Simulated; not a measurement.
**TiB: stress in a strained cell**

Aim: deform TiB (equal xx and yy strain of -2 %) and compute stress, forces and field gradients with LAPW, PAW and all-electron datasets made for the crystal.

Program: an electronic-structure code. Level of theory: DFT LDA, scalar-relativistic. These are calculated values, not measurements.

### Step 1. The system as given

It takes space group F-43m (No. 216, cubic). Conventional cell: a = 4.202 Å, b = 4.202 Å, c = 4.202 Å, α = 90.00°, β = 90.00°, γ = 90.00°. Around Ti (site symmetry -43m) lie 4 B at 1.82 Å. B (site symmetry -43m) has 4 Ti at 1.82 Å as nearest neighbours.

As a file:

```
Ti B
1.0
     0.00000    2.10100    2.10100
     2.10100    0.00000    2.10100
     2.10100    2.10100    0.00000
Ti B
1 1
Direct
  0.75000 0.75000 0.75000
  0.00000 0.00000 0.00000
```

Atoms are numbered in the order of the input: Ti1, B2.

### Step 2. The deformed structure

Space group F-43m before, I-4m2 after.

### Step 3. Full-potential LAPW

Contents of input.yaml:

```yaml
crystal:
  lattice:
    - [0.0, 2.05898, 2.101]
    - [2.05898, 0.0, 2.101]
    - [2.05898, 2.05898, 0.0]
  atoms:
    - { symbol: Ti, position: [0.75, 0.75, 0.75] }
    - { symbol: B, position: [0.0, 0.0, 0.0] }
kpoints:
  mp_grid: { grid: [13, 13, 13] }
  band_path:
    path:
      - [0.0, 0.0, 0.0]
      - [0.5, 0.0, 0.5]
      - [0.75, 0.25, 0.5]
      - [0.5, 0.5, 0.5]
      - [0.0, 0.0, 0.0]
      - [0.5, 0.5, 0.0]
      - [0.62995, 0.62995, 0.2599]
      - [0.37005, 0.37005, 0.7401]
      - [0.0, 0.0, 0.0]
    npoints: 5
scf:
  occupations: { method: fermi_dirac, width: 0.05 }
hamiltonian:
  xc: lda
  pseudopotentials: { kind: all_electron, lapw: { basis_error: 0.00025 } }
output:
  forces: true
  stress: true
  eigenvalues: true
```

Command:

```bash
$ dft run input.yaml --threads 1 --pin off --max-ram 3072MiB --backend cpu --events-out ev --progress --plain --runs-dir out
```

Log (excerpt; [...] marks lines left out):

```text
LAPW: plane waves up to 11.338 Å⁻¹, error target 2.5e-4 eV per atom; small_component_spin mean_spin; B in spheres of 0.767 Å, 5 of its electrons in bands, Dirac shells []; Ti in spheres of 1.029 Å, 20 of its electrons in bands, Dirac shells []
[...]
Pseudopotentials: kind: all_electron
Pseudopotential: Ti, LAPW, valence charge 20, Koelling and Harmon's equation, gaussian nucleus
Pseudopotential: B, LAPW, valence charge 5, Koelling and Harmon's equation, gaussian nucleus
Functional definition: SPW92
[...]
Crystal: 2 atoms, lattice volume = 17.814 Å³
Basis set: ecut = 489.7745478626969 eV, 427 PW (Γ), exchange–correlation at level 2
Bands: 17, of which v1, the nominal top of the filled ones, is band 13 counted from 1 (12 counted from 0)
Symmetry: 8 space group operations
Space group: I-4m2 (ITA 119), of the structure as read, at distance tolerance 2.6e-5 Å
k-points: 196 of 2197 (time reversal used)
[...]
SCF iter   1: F=—  HF=-23851.148813 eV  |F-HF|=—  |Δ(HF+E_count)|=         —  Δρ=1.43e-1  dr2=4.08e0  ethr=1.63e-2  ⟨swp⟩=2.0  Hψ=22337  notcnv=0
[...]
the basis was enlarged: its passes take 405.1 KiB over the memory plan, 1 of 1 planned eigensolver slots
[...]
SCF iter   7: F=-23849.646345 eV  HF=-23849.646345 eV  |F-HF|=1.68e-9  |Δ(HF+E_count)|=   8.44e-8  Δρ=8.60e-6  dr2=6.41e-9  ethr=3.21e-9  ⟨swp⟩=2.0  Hψ=9336  notcnv=0
[...]
NSCF: frozen V_eff on 41 k-points
SCF converged after 7 iterations
Free energy (F): -23849.646345 eV
[...]
E sigma→0 (E₀):  -23849.642783 eV
Entropy (-TS):   -0.007125 eV (-3.563 meV/atom)
Fermi energy:    16.224496 eV
[...]
--- Forces (eV/Å), atoms counted from 1 ---
  atom   1  Ti     0.00000000     0.00000000    -0.00000000
  atom   2  B     -0.00000000     0.00000000     0.00000000
[...]
--- Stress (GPa, compression-positive) ---
      121.592695      -0.000000      -0.000000
       -0.000000     121.592695      -0.000000
       -0.000000      -0.000000     126.516323
  P = ⅓ Tr σ = 123.2339 GPa (1232.339 kbar)
--- Band table (eV; the first three rows and the last of 196) ---
  k-point 0: bands = ["-510.0647", "-418.5388", "-418.5388", "-418.5367", "-152.6139", "-37.9164", "-14.3313", "-14.3076", "-14.3076", "7.4296", "14.1451", "14.2211", "14.2211", "19.4422", "19.6941", "29.0325", "29.1413"]
[...]
```

Wall time 44 s (1 thread of Intel Xeon Platinum 8375C at 2.90GHz (Ice Lake), shared host); peak memory 0.58 GiB.

Read from it: pressure 123.23 GPa; no gap.

### Step 4. PAW with frozen cores

Contents of input.yaml:

```yaml
crystal:
  lattice:
    - [0.0, 2.05898, 2.101]
    - [2.05898, 0.0, 2.101]
    - [2.05898, 2.05898, 0.0]
  atoms:
    - { symbol: Ti, position: [0.75, 0.75, 0.75] }
    - { symbol: B, position: [0.0, 0.0, 0.0] }
kpoints:
  mp_grid: { grid: [13, 13, 13] }
scf:
  occupations: { method: fermi_dirac, width: 0.05 }
hamiltonian:
  xc: lda
  pseudopotentials: { kind: paw }
output:
  forces: true
  stress: true
  eigenvalues: true
  efg: { contact_densities: true }
```

Command:

```bash
$ dft run input.yaml --threads 1 --pin off --max-ram 3072MiB --backend cpu --events-out ev --progress --plain --runs-dir out
```

Log (excerpt; [...] marks lines left out):

```text
[...]
Pseudopotentials: kind: paw
Pseudopotential: Ti, paw, valence charge 12, recommended cutoff 420 eV (normal)
Pseudopotential: B, paw, valence charge 3, recommended cutoff 420 eV (normal)
Functional definition: SPW92
[...]
Crystal: 2 atoms, lattice volume = 17.814 Å³
Basis set: ecut = 420 eV, 331 PW (Γ)
Bands: 12, of which v1, the nominal top of the filled ones, is band 8 counted from 1 (7 counted from 0)
Symmetry: 8 space group operations
Space group: I-4m2 (ITA 119), of the structure as read, at distance tolerance 2.6e-5 Å
k-points: 196 of 2197 (time reversal used)
[...]
SCF iter   1: F=—  HF=-2595.585637 eV  |F-HF|=—  |Δ(HF+E_count)|=         —  Δρ=1.13e-2  dr2=2.09e-2  ethr=1.77e-3  ⟨swp⟩=4.8  Hψ=11615  notcnv=0
[...]
Fermi energy:    15.673862 eV
[...]
--- Forces (eV/Å), atoms counted from 1 ---
  atom   1  Ti     0.00000000    -0.00000000    -0.00000000
  atom   2  B     -0.00000000     0.00000000     0.00000000
[...]
--- Stress (GPa, compression-positive) ---
      121.261621       0.000000       0.000000
       -0.000000     121.261621       0.000000
        0.000000       0.000000     126.176638
  P = ⅓ Tr σ = 122.9000 GPa (1229.000 kbar)
--- PAW observables at the nuclei: V_zz in 10²¹ V/m², potentials from the cell's mean, atoms counted from 1 ---
  atom   1  Ti V_zz =    -0.406967   η = 0.0000   by run symmetry: allowed
            electrostatic potential = -2536.697038 V   contact ρ = 56427.832306 e/Å³
  atom   2  B  V_zz =    +0.001062   η = 0.0000   by run symmetry: allowed
            electrostatic potential = -335.972831 V   contact ρ = 481.039330 e/Å³
--- Band table (eV; the first three rows and the last of 196) ---
  k-point 0: bands = ["-38.4784", "-14.8882", "-14.8644", "-14.8644", "6.8808", "13.5961", "13.6720", "13.6720", "18.8904", "19.1423", "28.4774", "28.5903"]
[...]
```

Wall time 4 s (1 thread of Intel Xeon Platinum 8375C at 2.90GHz (Ice Lake), shared host); peak memory 0.43 GiB.

Read from it: pressure 122.90 GPa; no gap; Vzz Ti1 -0.41 (η = 0.00), B2 0 (by symmetry or below 0.004) (10²¹ V/m²).

### Step 5. All-electron PAW on datasets made for the crystal

Changes to input.yaml since step 4:

```diff
@@ -14,3 +14,3 @@
   xc: lda
-  pseudopotentials: { kind: paw }
+  pseudopotentials: { kind: all_electron, datasets: crystal }
 output:
```

Command:

```bash
$ dft run input.yaml --threads 1 --pin off --max-ram 3072MiB --backend cpu --events-out ev --progress --plain --runs-dir out
```

Log (excerpt; [...] marks lines left out):

```text
[...]
Pseudopotentials: kind: all_electron
Pseudopotential: Ti, paw, valence charge 12, recommended cutoff 440 eV (normal), Koelling and Harmon's equation, gaussian nucleus
Pseudopotential: B, paw, valence charge 5, recommended cutoff 440 eV (normal), Koelling and Harmon's equation, gaussian nucleus
Functional definition: SPW92
[...]
Crystal: 2 atoms, lattice volume = 17.814 Å³
Basis set: ecut = 440 eV, 347 PW (Γ)
Bands: 12, of which v1, the nominal top of the filled ones, is band 8 counted from 1 (7 counted from 0)
Symmetry: 8 space group operations
Space group: I-4m2 (ITA 119), of the structure as read, at distance tolerance 2.6e-5 Å
k-points: 196 of 2197 (time reversal used)
[...]
SCF iter   1: F=—  HF=-23851.109942 eV  |F-HF|=—  |Δ(HF+E_count)|=         —  Δρ=1.62e-1  dr2=5.15e0  ethr=3.38e-2  ⟨swp⟩=2.0  Hψ=12474  notcnv=0
[...]
  atom   1  Ti     0.00000000     0.00000000     0.00000000
  atom   2  B     -0.00000000    -0.00000000     0.00000000
[...]
--- Stress (GPa, compression-positive) ---
      121.595356       0.000000       0.000000
        0.000000     121.595356       0.000000
        0.000000       0.000000     126.518134
  P = ⅓ Tr σ = 123.2363 GPa (1232.363 kbar)
  It holds what live shells' own plane waves past their cutoff add
--- PAW observables at the nuclei: V_zz in 10²¹ V/m², potentials from the cell's mean, atoms counted from 1 ---
  atom   1  Ti V_zz =    -0.401058   η = 0.0000   by run symmetry: allowed
            electrostatic potential = -2533.623744 V   contact ρ = 56474.170667 e/Å³
  atom   2  B  V_zz =    +0.001670   η = 0.0000   by run symmetry: allowed
            electrostatic potential = -333.652268 V   contact ρ = 481.079179 e/Å³
--- Band table (eV; the first three rows and the last of 196) ---
  k-point 0: bands = ["-37.9165", "-14.3313", "-14.3077", "-14.3077", "7.4296", "14.1450", "14.2212", "14.2212", "19.4421", "19.6940"]
[...]
```

Run time: 18 s. Hardware: 1 thread of Intel Xeon Platinum 8375C at 2.90GHz (Ice Lake), shared host; peak memory 0.66 GiB.

Result: pressure 123.24 GPa; no gap; Vzz Ti1 -0.40 (η = 0.00), B2 0 (by symmetry or below 0.004) (10²¹ V/m²).

### Step 6. Stress and forces compared

Stress (GPa, compression positive):

```csv
method,xx,yy,zz,yz,xz,xy
LAPW,121.59,121.59,126.52,0.00,0.00,0.00
PAW,121.26,121.26,126.18,0.00,0.00,0.00
crystal datasets,121.60,121.60,126.52,0.00,0.00,0.00
```

| method | pressure (GPa) | Vzz Ti1 (10²¹ V/m²) | SCF cycles, all passes |
| --- | --- | --- | --- |
| LAPW | 123.23 | – | 7 |
| PAW | 122.90 | -0.41 | 6 |
| crystal datasets | 123.24 | -0.40 | 8 |

### Step 7. Results

| quantity | value |
| --- | --- |
| pressure | LAPW 123.23, PAW 122.90, crystal datasets 123.24 GPa |
| largest shear or deviatoric stress (LAPW) | 3.28 GPa |

What this shows: The largest part of the stress beyond the pressure is 3.28 GPa in size, in the zz component; the atoms are carried along and not relaxed. No run of the undeformed cell stands beside it, so the pressure holds what the given cell had before the change. PAW: stress within 0.34 GPa of LAPW. Crystal datasets: stress within 0.01 GPa of LAPW.
